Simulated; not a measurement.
**The iodine atom (doublet): density functionals in def2-QZVPP**

What do functionals of several rungs give for the iodine atom (doublet)?

Program: an electronic-structure code, Gaussian basis. Level of theory: def2-QZVPP, all electrons in the functionals, frozen cores in the correlation of double hybrids and RPA. These are calculated values, not measurements.

The runs, in order: SPW92, PBE, BLYP, revPBE, r2SCAN, B97M-V, PBE0, B3LYP, r2SCANh, r2SCAN0, BHLYP, CAM-B3LYP, wB97X-V, wB97M-V, HSE06, B2PLYP, PBE-QIDH.

## 1. The atom

A free atom, in its lowest state of this spin that the program finds. No spin-orbit coupling is included. Elements past krypton take def2 core potentials.

1 atom, charge 0, spin multiplicity 2.

No dispersion term is added; B97M-V, wB97X-V, wB97M-V hold VV10 nonlocal correlation. B3LYP takes the VWN-RPA correlation. HSE06 is the plane-wave form.

## 2. SPW92 (unrestricted)

Contents of in.yaml:

```yaml
crystal:
  periodic: [false, false, false]
  atoms:
    - {symbol: I, position_ang: [0.000000, 0.000000, 0.000000]}
basis:
  gaussian: {orbitals: "def2-QZVPP.json"}
magnetization: {spin_polarized: true, initial_magnetization: 1}
hamiltonian: {xc: {name: SPW92}}
```

Launch:

```sh
$ dft run in.yaml --threads 1 --pin off --events-out ev --progress --plain --max-ram 2611MiB
```

Standard output:

```text
Functional definition: SPW92
  name "SPW92"
  cite "Dirac, Proc. Camb. Phil. Soc. 26, 376 (1930) doi:10.1017/S0305004100016108"
  cite "Slater, Phys. Rev. 81, 385 (1951) doi:10.1103/PhysRev.81.385"
  cite "Perdew & Wang, Phys. Rev. B 45, 13244 (1992) doi:10.1103/PhysRevB.45.13244"
  exchange = slater_x
  correlation = pw_c
393 factors; their error is unknown
mean field evaluation 1: about -8088.5037 eV, gradient 5.3e0 eV
mean field evaluation 2: about -8088.3125 eV, gradient 7.9e0 eV
mean field evaluation 4: about -8088.5255 eV, gradient 4.3e0 eV
mean field evaluation 8: about -8088.5257 eV, gradient 4.3e0 eV
mean field evaluation 16: about -8088.5037 eV, gradient 5.3e0 eV
mean field evaluation 32: about -8088.6210 eV, gradient 1.9e-1 eV
mean field -8088.62125468 eV, -297.2513484450 hartree, gradient 2.2e-5 eV, S^2 0.751360; 2 other end points of the search recorded, 0 dependent functions left out
reference -8088.62127653 eV, -297.2513492479 hartree; 13, 12 occupied and 69, 70 virtual orbitals, 393 factors
Total energy: -8088.62127653 eV, -297.2513492479 hartree
```

It took 1.6 s on 1 thread of Intel Xeon, shared host.

From the report: ⟨S²⟩ of the determinant 0.751 (pure doublet: 0.75).

## 3. PBE (unrestricted)

Changes to in.yaml since step 2:

```diff
@@ -7,2 +7,3 @@
 magnetization: {spin_polarized: true, initial_magnetization: 1}
-hamiltonian: {xc: {name: SPW92}}
+hamiltonian: {xc: {name: PBE}}
+output: {orbitals: {seedname: orbitals}}
```

The command is unchanged.

Standard output:

```text
Functional definition: PBE
  name "PBE"
  cite "Perdew, Burke & Ernzerhof, Phys. Rev. Lett. 77, 3865 (1996) doi:10.1103/PhysRevLett.77.3865"
  parent pbe
  parameter kappa = 0.804
  parameter beta = 0.06672455060314922
  exchange = pbe_x(kappa = kappa, mu = beta*pi^2/3)
  correlation = pbe_c(beta = beta)
393 factors; their error is unknown
mean field evaluation 1: about -8099.8003 eV, gradient 4.5e0 eV
mean field evaluation 2: about -8099.5969 eV, gradient 7.8e0 eV
mean field evaluation 4: about -8099.9011 eV, gradient 1.9e0 eV
mean field evaluation 8: about -8099.9169 eV, gradient 4.4e-2 eV
mean field evaluation 16: about -8099.6419 eV, gradient 6.8e0 eV
mean field -8099.91686262 eV, -297.6664543804 hartree, gradient 5.9e-6 eV, S^2 0.752976; 1 other end points of the search recorded, 0 dependent functions left out
reference -8099.91688606 eV, -297.6664552419 hartree; 13, 12 occupied and 69, 70 virtual orbitals, 393 factors
Total energy: -8099.91688606 eV, -297.6664552419 hartree
```

It took 1.8 s on 1 thread of Intel Xeon, shared host.

From the report: ⟨S²⟩ of the determinant 0.753 (pure doublet: 0.75).

## 4. BLYP (unrestricted)

Changes to in.yaml since step 3:

```diff
@@ -7,3 +7,2 @@
 magnetization: {spin_polarized: true, initial_magnetization: 1}
-hamiltonian: {xc: {name: PBE}}
-output: {orbitals: {seedname: orbitals}}
+hamiltonian: {xc: {name: BLYP}}
```

Launched as before.

Standard output:

```text
Functional definition: BLYP
  name "BLYP"
  cite "Becke, Phys. Rev. A 38, 3098 (1988) doi:10.1103/PhysRevA.38.3098"
  cite "Lee, Yang & Parr, Phys. Rev. B 37, 785 (1988) doi:10.1103/PhysRevB.37.785"
  parameter beta = 0.0042
  parameter a = 0.04918
  parameter b = 0.132
  parameter c = 0.2533
  parameter d = 0.349
  exchange = b88_x(beta = beta)
  correlation = lyp_c(a = a, b = b, c = c, d = d)
393 factors; their error is unknown
mean field evaluation 1: about -8098.8036 eV, gradient 4.5e0 eV
mean field evaluation 2: about -8098.6047 eV, gradient 7.8e0 eV
mean field evaluation 4: about -8098.8819 eV, gradient 2.6e0 eV
mean field evaluation 8: about -8098.8820 eV, gradient 2.6e0 eV
mean field evaluation 16: about -8098.6659 eV, gradient 6.7e0 eV
mean field evaluation 32: about -8098.9172 eV, gradient 8.1e-5 eV
mean field -8098.91722274 eV, -297.6297182926 hartree, gradient 9.9e-6 eV, S^2 0.752057; 2 other end points of the search recorded, 0 dependent functions left out
reference -8098.91741325 eV, -297.6297252936 hartree; 13, 12 occupied and 69, 70 virtual orbitals, 393 factors
Total energy: -8098.91741325 eV, -297.6297252936 hartree
```

Wall time 2.2 s (1 thread of Intel Xeon, shared host).

From the report: ⟨S²⟩ of the determinant 0.752 (pure doublet: 0.75).

## 5. revPBE (unrestricted)

Changes to in.yaml since step 4:

```diff
@@ -7,2 +7,2 @@
 magnetization: {spin_polarized: true, initial_magnetization: 1}
-hamiltonian: {xc: {name: BLYP}}
+hamiltonian: {xc: {name: revPBE}}
```

Same command.

Standard output:

```text
Functional definition: revPBE
  name "revPBE"
  cite "Zhang & Yang, Phys. Rev. Lett. 80, 890 (1998) doi:10.1103/PhysRevLett.80.890"
  cite "Perdew, Burke & Ernzerhof, Phys. Rev. Lett. 77, 3865 (1996) doi:10.1103/PhysRevLett.77.3865"
  parameter kappa = 1.245
  parameter beta = 0.06672455060314922
  exchange = pbe_x(kappa = kappa, mu = beta*pi^2/3)
  correlation = pbe_c(beta = beta)
393 factors; their error is unknown
mean field evaluation 1: about -8101.3530 eV, gradient 4.5e0 eV
mean field evaluation 2: about -8101.1507 eV, gradient 7.7e0 eV
mean field evaluation 4: about -8101.4550 eV, gradient 1.9e0 eV
mean field evaluation 8: about -8101.4717 eV, gradient 4.9e-2 eV
mean field evaluation 16: about -8101.1887 eV, gradient 6.8e0 eV
mean field evaluation 32: about -8101.4717 eV, gradient 1.1e-5 eV
mean field -8101.47170276 eV, -297.7235937019 hartree, gradient 2.6e-5 eV, S^2 0.753521; 2 other end points of the search recorded, 0 dependent functions left out
reference -8101.47173204 eV, -297.7235947776 hartree; 13, 12 occupied and 69, 70 virtual orbitals, 393 factors
Total energy: -8101.47173204 eV, -297.7235947776 hartree
```

Run time: 2 s. Hardware: 1 thread of Intel Xeon, shared host.

From the report: ⟨S²⟩ of the determinant 0.754 (pure doublet: 0.75).

## 6. r2SCAN (unrestricted)

Changes to in.yaml since step 5:

```diff
@@ -7,2 +7,2 @@
 magnetization: {spin_polarized: true, initial_magnetization: 1}
-hamiltonian: {xc: {name: revPBE}}
+hamiltonian: {xc: {name: r2SCAN}}
```

Same command.

Standard output:

```text
Functional definition: r2SCAN
  name "r2SCAN"
  cite "Furness, Kaplan, Ning, Perdew & Sun, J. Phys. Chem. Lett. 11, 8208 (2020) doi:10.1021/acs.jpclett.0c02405"
  cite "Furness, Kaplan, Ning, Perdew & Sun, J. Phys. Chem. Lett. 11, 9248 (2020) doi:10.1021/acs.jpclett.0c03077"
  parent r2scan
  parameter k0 = 0.174
  parameter k1 = 0.065
  parameter a1 = 4.9479
  exchange = r2scan_x(k0 = k0, k1 = k1, a1 = a1)
  correlation = r2scan_c
393 factors; their error is unknown
mean field evaluation 1: about -8103.3291 eV, gradient 4.6e0 eV
mean field evaluation 2: about -8103.4461 eV, gradient 2.1e0 eV
mean field evaluation 4: about -8103.4615 eV, gradient 1.2e-1 eV
mean field evaluation 8: about -8103.4566 eV, gradient 8.4e-4 eV
mean field evaluation 16: about -8103.4573 eV, gradient 7.3e-4 eV
mean field -8103.45664127 eV, -297.7965388466 hartree, gradient 1.1e-5 eV, S^2 0.755627; 1 other end points of the search recorded, 0 dependent functions left out
reference -8103.45665173 eV, -297.7965392309 hartree; 13, 12 occupied and 69, 70 virtual orbitals, 393 factors
Total energy: -8103.45665173 eV, -297.7965392309 hartree
```

It took 3.4 s on 1 thread of Intel Xeon, shared host.

From the report: ⟨S²⟩ of the determinant 0.756 (pure doublet: 0.75).

## 7. B97M-V (unrestricted)

Changes to in.yaml since step 6:

```diff
@@ -7,2 +7,2 @@
 magnetization: {spin_polarized: true, initial_magnetization: 1}
-hamiltonian: {xc: {name: r2SCAN}}
+hamiltonian: {xc: {name: B97M-V}}
```

Same command.

Standard output, shortened:

```text
Functional definition: B97M-V
  name "B97M-V"
  cite "Mardirossian & Head-Gordon, J. Chem. Phys. 142, 074111 (2015) doi:10.1063/1.4907719"
  cite "Becke, J. Chem. Phys. 107, 8554 (1997) doi:10.1063/1.475007"
  cite "Vydrov & Van Voorhis, J. Chem. Phys. 133, 244103 (2010) doi:10.1063/1.3521275"
  # Of w^i u^j: cxij and so on, Table III.
[...]
  gx(w, u) = cx00 + cx01*u + cx02*u^2 + (cx10 + cx11*u)*w
  gss(w, u) = css00 + css02*u^2 + css10*w + (css32*w^3 + css42*w^4)*u^2
  gos(w, u) = cos00 + cos01*u + cos03*u^3 + cos10*w + cos32*w^3*u^2
[...]
      + integral(e_c_pw_mod_opposite_spin*gos(b97_w_opposite, b97_u_opposite)) + vv10(b, c)
393 factors; their error is unknown
[...]
mean field -8099.92725302 eV, -297.6668362206 hartree, gradient 7.5e-6 eV, S^2 0.755588; 2 other end points of the search recorded, 0 dependent functions left out
reference -8099.92728739 eV, -297.6668374838 hartree; 13, 12 occupied and 69, 70 virtual orbitals, 393 factors
Total energy: -8099.92728739 eV, -297.6668374838 hartree
```

Run time: 5.5 s. Hardware: 1 thread of Intel Xeon, shared host.

From the report: ⟨S²⟩ of the determinant 0.756 (pure doublet: 0.75).

## 8. PBE0 (unrestricted)

Changes to in.yaml since step 7:

```diff
@@ -7,2 +7,3 @@
 magnetization: {spin_polarized: true, initial_magnetization: 1}
-hamiltonian: {xc: {name: B97M-V}}
+hamiltonian: {xc: {name: PBE0}}
+output: {orbitals: {seedname: orbitals}}
```

Same command.

Standard output:

```text
Functional definition: PBE0
  name "PBE0"
  cite "Adamo & Barone, J. Chem. Phys. 110, 6158 (1999) doi:10.1063/1.478522"
  cite "Perdew, Burke & Ernzerhof, Phys. Rev. Lett. 77, 3865 (1996) doi:10.1103/PhysRevLett.77.3865"
  parent pbe
  parameter a = 0.25
  parameter kappa = 0.804
  parameter beta = 0.06672455060314922
  exchange = (1 - a)*pbe_x(kappa = kappa, mu = beta*pi^2/3) + a*exact_x
  correlation = pbe_c(beta = beta)
436 factors; their error is unknown
mean field evaluation 1: about -8100.5182 eV, gradient 4.2e0 eV
mean field evaluation 2: about -8100.6162 eV, gradient 1.2e0 eV
mean field evaluation 4: about -8100.6228 eV, gradient 1.4e-1 eV
mean field evaluation 8: about -8100.6681 eV, gradient 1.4e-3 eV
mean field -8100.66807531 eV, -297.6940609377 hartree, gradient 2.0e-5 eV, S^2 0.754123; 0 other end points of the search recorded, 0 dependent functions left out
reference -8100.66809335 eV, -297.6940616005 hartree; 13, 12 occupied and 69, 70 virtual orbitals, 436 factors
Total energy: -8100.66809335 eV, -297.6940616005 hartree
```

Run time: 1.1 s. Hardware: 1 thread of Intel Xeon, shared host.

From the report: ⟨S²⟩ of the determinant 0.754 (pure doublet: 0.75).

## 9. B3LYP (unrestricted)

Changes to in.yaml since step 8:

```diff
@@ -7,3 +7,2 @@
 magnetization: {spin_polarized: true, initial_magnetization: 1}
-hamiltonian: {xc: {name: PBE0}}
-output: {orbitals: {seedname: orbitals}}
+hamiltonian: {xc: {name: B3LYP}}
```

The command is unchanged.

Standard output, shortened:

```text
Functional definition: B3LYP
  name "B3LYP"
  cite "Stephens, Devlin, Chabalowski & Frisch, J. Phys. Chem. 98, 11623 (1994) doi:10.1021/j100096a001"
  cite "Becke, Phys. Rev. A 38, 3098 (1988) doi:10.1103/PhysRevA.38.3098"
  cite "Lee, Yang & Parr, Phys. Rev. B 37, 785 (1988) doi:10.1103/PhysRevB.37.785"
  cite "Vosko, Wilk & Nusair, Can. J. Phys. 58, 1200 (1980) doi:10.1139/p80-159"
[...]
425 factors; their error is unknown
[...]
mean field -8102.99098657 eV, -297.7794263520 hartree, gradient 2.2e-5 eV, S^2 0.752716; 1 other end points of the search recorded, 0 dependent functions left out
reference -8102.99113098 eV, -297.7794316588 hartree; 13, 12 occupied and 69, 70 virtual orbitals, 425 factors
Total energy: -8102.99113098 eV, -297.7794316588 hartree
```

It took 2.2 s on 1 thread of Intel Xeon, shared host.

From the report: ⟨S²⟩ of the determinant 0.753 (pure doublet: 0.75).

(Part 1 of 2 ends here.)
